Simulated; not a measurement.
# KNaICl: one atom moved over a plane

The task, for KNaICl: map the energy of atom 2 (Na) over a plane.

Computed with an electronic-structure code (DFT PBEsol, scalar-relativistic, plane waves, PAW, unless a step's input says otherwise).

### 1 The starting structure

Symmetry: P4/mmm, No. 123, tetragonal system. The conventional cell has a = 4.510 Å, b = 4.510 Å, c = 6.819 Å, α = 90.00°, β = 90.00°, γ = 90.00°. Around K (site symmetry 4/mmm) lie 4 Cl at 3.19 Å and 2 I at 3.41 Å. Na (site symmetry 4/mmm) is surrounded by 4 I at 3.19 Å and 2 Cl at 3.41 Å. Around I (site symmetry 4/mmm) lie 4 Na at 3.19 Å and 2 K at 3.41 Å. Around Cl (site symmetry 4/mmm) lie 4 K at 3.19 Å and 2 Na at 3.41 Å.

As a file:

```
K Na I Cl
1.0
     4.51040    0.00000    0.00000
     0.00000    4.51040    0.00000
     0.00000    0.00000    6.81906
K Na I Cl
1 1 1 1
Direct
  0.50000 0.50000 0.50000
  0.00000 0.00000 0.00000
  0.50000 0.50000 0.00000
  0.00000 0.00000 0.50000
```

The structure comes from the Materials Project (structure only).

### 2 Probe: one point at the start

The input, input.yaml:

```yaml
crystal:
  lattice:
    - [4.5104, 0.0, 0.0]
    - [0.0, 4.5104, 0.0]
    - [0.0, 0.0, 6.819064]
  atoms:
    - { symbol: K, position: [0.5, 0.5, 0.5] }
    - { symbol: Na, position: [0.0, 0.0, 0.0] }
    - { symbol: I, position: [0.5, 0.5, 0.0] }
    - { symbol: Cl, position: [0.0, 0.0, 0.5] }
basis:
  ecutwfc: 420
kpoints:
  mp_grid: { grid: [4, 4, 4] }
hamiltonian:
  xc: pbesol
scf:
  occupations: { method: gaussian, width: 0.1 }
output:
  forces: true
  stress: true
  eigenvalues: true
```

Log, cut to the lines that bear on the results:

```text
Warning: RAYON_NUM_THREADS=1 ignored (pool sized by the plan → 1); use --threads N
[...]
Pseudopotentials: kind: paw
Pseudopotential: K, paw, valence charge 9, recommended cutoff 420 eV (normal), K.paw
Pseudopotential: Na, paw, valence charge 9, recommended cutoff 420 eV (normal), Na.paw
Pseudopotential: I, paw, valence charge 17, recommended cutoff 420 eV (normal), I.paw
Pseudopotential: Cl, paw, valence charge 7, recommended cutoff 420 eV (normal), Cl.paw
Functional definition: PBEsol
[...]
Crystal: 4 atoms, lattice volume = 138.725 Å³
Basis set: ecut = 420 eV, 2727 PW (Γ), exchange–correlation on 64×64×96 points (8 copies of the dense FFT grid, shifted against one another)
Bands: 26, of which v1, the nominal top of the filled ones, is band 21 counted from 1 (20 counted from 0)
Symmetry: 16 space group operations
Space group: P4/mmm (ITA 123), of the structure as read, at distance tolerance 5.2e-5 Å
k-points: 18 of 64
[...]
SCF iter   1: F=—  HF=-11491.231332 eV  |F-HF|=—  |Δ(HF+E_count)|=         —  Δρ=2.48e-3  dr2=9.44e-3  ethr=1.77e-3  ⟨swp⟩=8.6  Hψ=2363  notcnv=0
[...]
SCF iter   6: F=-11491.226081 eV  HF=-11491.226081 eV  |F-HF|=6.79e-8  |Δ(HF+E_count)|=   2.20e-6  Δρ=4.42e-6  dr2=4.40e-8  ethr=2.38e-10  ⟨swp⟩=5.8  Hψ=2268  notcnv=0
[...]
SCF converged after 6 iterations
Free energy (F): -11491.226081 eV
[...]
E sigma→0 (E₀):  -11491.226081 eV
Fermi energy:    3.408662 eV
[...]
--- Forces (eV/Å), atoms counted from 1 ---
  atom   1  K      0.00000000    -0.00000000     0.00000000
  atom   2  Na     0.00000000     0.00000000     0.00000000
  atom   3  I     -0.00000000    -0.00000000     0.00000000
  atom   4  Cl     0.00000000     0.00000000     0.00000000
[...]
--- Stress (GPa, compression-positive) ---
       -0.875767       0.000000       0.000000
        0.000000      -0.875767       0.000000
        0.000000       0.000000      -0.716971
  P = ⅓ Tr σ = -0.8228 GPa (-8.228 kbar)
--- Band table (eV; the first three rows and the last of 18) ---
  k-point 0: bands = ["-48.5706", "-41.3014", "-41.2974", "-41.2788", "-41.2788", "-41.2766", "-26.0979", "-20.6478", "-20.6478", "-20.6438", "-10.7636", "-9.7497", "-9.6361", "-9.6361", "-9.1683", "0.2924", "1.0330", "1.0330", "1.4217", "1.4288", "1.4288", "5.3563", "7.4847", "7.6089", "9.2099"]
[...]
```

It took 3.6 s on 1 thread of an Arm CPU, shared host; peak memory 0.38 GiB.

No relaxation comes first: the listed cell is the starting point.

### 3 Zero of the scan

Changes to input.yaml since step 2:

```diff
@@ -13,3 +13,3 @@
 kpoints:
-  mp_grid: { grid: [4, 4, 4] }
+  mp_grid: { grid: [6, 6, 4] }
 hamiltonian:
@@ -17,3 +17,3 @@
 scf:
-  occupations: { method: gaussian, width: 0.1 }
+  occupations: { method: gaussian, width: 0.05 }
 output:
```

Log:

```text
Warning: RAYON_NUM_THREADS=1 ignored (pool sized by the plan → 1); use --threads N
Engine: dft, aarch64-unknown-linux-gnu
[... 6 set-up lines as earlier in the session ...]
  exchange = pbesol_x
  correlation = pbesol_c
Crystal: 4 atoms, lattice volume = 138.725 Å³
Basis set: ecut = 420 eV, 2727 PW (Γ), exchange–correlation on 64×64×96 points (8 copies of the dense FFT grid, shifted against one another)
Bands: 26, of which v1, the nominal top of the filled ones, is band 21 counted from 1 (20 counted from 0)
[... 2 set-up lines as earlier in the session ...]
k-points: 30 of 144
Non-local potential: K, projectors of the file, l = 0: 3, l = 1: 2, l = 2: 2
Non-local potential: Na, projectors of the file, l = 0: 3, l = 1: 2, l = 2: 1
Non-local potential: I, projectors of the file, l = 0: 2, l = 1: 2, l = 2: 2, l = 3: 2
Non-local potential: Cl, projectors of the file, l = 0: 2, l = 1: 2, l = 2: 2
PAW form: soft (Blöchl's): semilocal exchange-correlation on the pseudo side does not see the compensation charge
PAW frozen core: K, regenerated for the run's functional, and the local potential with it (the file was generated under x = pbe(κ = 0.804, μ = 0.2195149727645171), c = pbe(β = 0.06672455060314922))
PAW frozen core: Na, regenerated for the run's functional, and the local potential with it (the file was generated under x = pbe(κ = 0.804, μ = 0.2195149727645171), c = pbe(β = 0.06672455060314922))
PAW frozen core: I, regenerated for the run's functional, and the local potential with it (the file was generated under x = pbe(κ = 0.804, μ = 0.2195149727645171), c = pbe(β = 0.06672455060314922))
PAW frozen core: Cl, regenerated for the run's functional, and the local potential with it (the file was generated under x = pbe(κ = 0.804, μ = 0.2195149727645171), c = pbe(β = 0.06672455060314922))
PAW one-centre angular grid: K, 110 points (default); XC on 64 Gauss nodes
PAW one-centre angular grid: Na, 110 points (default); XC on 64 Gauss nodes
PAW one-centre angular grid: I, 590 points (default); XC on 64 Gauss nodes
PAW one-centre angular grid: Cl, 110 points (default); XC on 64 Gauss nodes
Initial density: superposition of atomic densities (neutral atoms: chi_scale 0, normalization atom), corrected by the library's trained network
Initial wavefunctions: pseudopotential atomic-orbital guess
Functional: x = pbesol(κ = 0.804, μ = 0.12345679012345678), c = pbesol(β = 0.046)
SCF iter   1: F=—  HF=-11491.234341 eV  |F-HF|=—  |Δ(HF+E_count)|=         —  Δρ=2.45e-3  dr2=9.22e-3  ethr=1.77e-3  ⟨swp⟩=8.8  Hψ=4094  notcnv=0
preconditioner: auto → Resta (q_TF=auto, 2.236 Å⁻¹)  ε∞=2.4  [insulator: Δε(μ)=3.900 eV  Ē_g=12.317 eV  σ=0.050 eV  W_gap=1.00  n_scr=28 (ndim 8)  ℏωp=14.8 eV  f_vac=0.121  D(μ)=0.00/eV (n_scr^D=0)  ε∞_Penn≈2.4]
SCF iter   2: F=—  HF=-11491.229420 eV  |F-HF|=—  |Δ(HF+E_count)|=   4.92e-3  Δρ=1.17e-3  dr2=2.22e-3  ethr=2.19e-5  ⟨swp⟩=2.1  Hψ=1555  notcnv=0  defer=1
SCF iter   3: F=—  HF=-11491.229117 eV  |F-HF|=—  |Δ(HF+E_count)|=   3.03e-4  Δρ=3.49e-4  dr2=1.57e-4  ethr=5.29e-6  ⟨swp⟩=2.0  Hψ=1350  notcnv=0
automatic band count: iteration 3 solves 25 bands in place of 26: the levels show a gap, and the empty bands left out lie too high to hold charge; the band table lists the bands solved (type scf.n_extra_bands for more)
SCF iter   4: F=—  HF=-11491.229068 eV  |F-HF|=—  |Δ(HF+E_count)|=   4.94e-5  Δρ=1.36e-4  dr2=2.38e-5  ethr=3.73e-7  ⟨swp⟩=2.0  Hψ=1350  notcnv=0
SCF iter   5: F=—  HF=-11491.229052 eV  |F-HF|=—  |Δ(HF+E_count)|=   1.55e-5  Δρ=2.50e-5  dr2=1.68e-6  ethr=5.67e-8  ⟨swp⟩=2.0  Hψ=1350  notcnv=0
SCF iter   6: F=-11491.229054 eV  HF=-11491.229054 eV  |F-HF|=6.33e-8  |Δ(HF+E_count)|=   1.81e-6  Δρ=4.19e-6  dr2=3.02e-8  ethr=2.38e-10  ⟨swp⟩=6.0  Hψ=3928  notcnv=0
SCF 1 converged in 6 iterations: F = -11491.229054 eV  dr2 = 3.02e-8
SCF converged after 6 iterations
Free energy (F): -11491.229054 eV
Harris-Foulkes:  -11491.229054 eV  (|F-HF|=6.33e-8)
Internal energy: -11491.229054 eV  (E = F + TS)
E sigma→0 (E₀):  -11491.229054 eV
Fermi energy:    3.405811 eV
--- Per-component energies (eV) ---
  E_band       = -774.249276
  E_kinetic    = 724.431527
  E_local      = -4532.709646  (includes V_loc(G=0)·N_el)
  E_nonlocal   = 70.030088
  E_hartree    = 1955.751631
  E_xc         = -404.967238
  E_vxc        = -463.037141  (∫ρ·V_xc dr)
  E_paw        = -6394.589488  (= ΣΔE_a)
  E_vpaw       = -484.470210  (= ΣTr[D̂ρ^β])
  E_aug_tail   = 0.000078  (compensation charges beyond the density's cutoff)
  E_ewald      = -2909.829159
  E_core_change = 0.653153  (= ΣΔE_core)
  E_smearing   = -0.000000  (= −TS)
  E_closure    = 0.000000  (closes the sum)
  Σ components = -11491.229054   (vs F -11491.229054, Δ=0.00e0)
--- Forces (eV/Å), atoms counted from 1 ---
  atom   1  K      0.00000000    -0.00000000     0.00000000
  atom   2  Na    -0.00000000    -0.00000000     0.00000000
  atom   3  I      0.00000000     0.00000000     0.00000000
  atom   4  Cl    -0.00000000    -0.00000000     0.00000000
  max |Σ_I F_I| component: 4.80e-29 eV/Å
--- Stress (GPa, compression-positive) ---
       -0.897286       0.000000       0.000000
        0.000000      -0.897286       0.000000
        0.000000       0.000000      -0.712532
  P = ⅓ Tr σ = -0.8357 GPa (-8.357 kbar)
--- Band table (eV; the first three rows and the last of 30) ---
  k-point 0: bands = ["-48.5684", "-41.3075", "-41.3034", "-41.2843", "-41.2843", "-41.2819", "-26.0981", "-20.6457", "-20.6457", "-20.6416", "-10.7631", "-9.7500", "-9.6362", "-9.6362", "-9.1721", "0.2916", "1.0327", "1.0327", "1.4203", "1.4265", "1.4265", "5.3553", "7.4835", "7.6083", "9.2089"]
  k-point 1: bands = ["-48.5684", "-41.3075", "-41.3034", "-41.2843", "-41.2843", "-41.2819", "-26.0981", "-20.6457", "-20.6457", "-20.6416", "-10.7613", "-9.8403", "-9.6360", "-9.6360", "-9.0610", "0.3531", "1.0652", "1.0652", "1.1086", "1.3795", "1.3795", "5.7636", "7.6486", "7.7052", "8.8026"]
  k-point 2: bands = ["-48.5684", "-41.3075", "-41.3034", "-41.2843", "-41.2843", "-41.2819", "-26.0981", "-20.6457", "-20.6457", "-20.6417", "-10.7594", "-9.9103", "-9.6359", "-9.6359", "-8.9698", "0.5438", "0.6956", "1.1108", "1.1108", "1.3195", "1.3195", "6.2786", "7.4846", "8.0582", "8.2005"]
  k-point 29: bands = ["-48.5684", "-41.3075", "-41.3030", "-41.2843", "-41.2843", "-41.2818", "-26.0924", "-20.6482", "-20.6482", "-20.6413", "-10.7118", "-9.8559", "-9.6976", "-9.6976", "-8.7821", "0.2358", "0.2358", "0.7647", "0.7647", "0.8348", "0.9728", "6.8564", "8.6306", "8.6306", "9.0048"]
```

It took 4.9 s on 1 thread of an Arm CPU, shared host; peak memory 0.41 GiB.

The reference gives a free energy of -11491.2291 eV, pressure -0.84 GPa, largest force 0.000 eV/Å and gap on the mesh 3.90 eV.

### 4 Next: one atom moved over a plane

Atom 2 (Na) is moved by p along (1.000, 0.000, 0.000) and q along (0.000, 0.000, 1.000) (Å), all else fixed; its images in the other cells move with it. Points alike by symmetry are run once.

### 5 Point p = -0.300, q = -0.300

Changes to input.yaml since step 3:

```diff
@@ -7,3 +7,3 @@
     - { symbol: K, position: [0.5, 0.5, 0.5] }
-    - { symbol: Na, position: [0.0, 0.0, 0.0] }
+    - { symbol: Na, position: [-0.0665129479, 0.0, -0.0439943077] }
     - { symbol: I, position: [0.5, 0.5, 0.0] }
```

Log, cut to the lines that bear on the results:

```text
Warning: RAYON_NUM_THREADS=1 ignored (pool sized by the plan → 1); use --threads N
[...]
[... 6 set-up lines as earlier in the session ...]
[...]
Crystal: 4 atoms, lattice volume = 138.725 Å³
Basis set: ecut = 420 eV, 2727 PW (Γ), exchange–correlation on 64×64×96 points (8 copies of the dense FFT grid, shifted against one another)
Bands: 26, of which v1, the nominal top of the filled ones, is band 21 counted from 1 (20 counted from 0)
Symmetry: 2 space group operations
Space group: Pm (ITA 6), of the structure as read, at distance tolerance 5.2e-5 Å
k-points: 56 of 144 (time reversal used)
[...]
SCF iter   1: F=—  HF=-11491.197329 eV  |F-HF|=—  |Δ(HF+E_count)|=         —  Δρ=2.43e-3  dr2=8.94e-3  ethr=1.77e-3  ⟨swp⟩=8.7  Hψ=7580  notcnv=0
[...]
SCF iter   6: F=-11491.192384 eV  HF=-11491.192384 eV  |F-HF|=5.44e-8  |Δ(HF+E_count)|=   1.82e-6  Δρ=6.69e-6  dr2=9.31e-8  ethr=2.38e-10  ⟨swp⟩=6.0  Hψ=7391  notcnv=0
[...]
SCF converged after 6 iterations
Free energy (F): -11491.192384 eV
[...]
E sigma→0 (E₀):  -11491.192384 eV
Fermi energy:    3.447426 eV
[...]
--- Forces (eV/Å), atoms counted from 1 ---
  atom   1  K     -0.02086891     0.00000000    -0.07180114
  atom   2  Na     0.36390799     0.00000000    -0.11559768
  atom   3  I     -0.29845652     0.00000000    -0.02211973
  atom   4  Cl    -0.04464253     0.00000000     0.20981437
[...]
--- Stress (GPa, compression-positive) ---
       -0.656370       0.000000       0.005493
        0.000000      -0.430729       0.000000
        0.005493       0.000000      -0.581649
  P = ⅓ Tr σ = -0.5562 GPa (-5.562 kbar)
--- Band table (eV; the first three rows and the last of 56) ---
[... band rows left out ...]
[...]
```

Run time: 14 s. Hardware: 1 thread of an Arm CPU, shared host; peak memory 0.43 GiB.

[end of part 1 of 2]
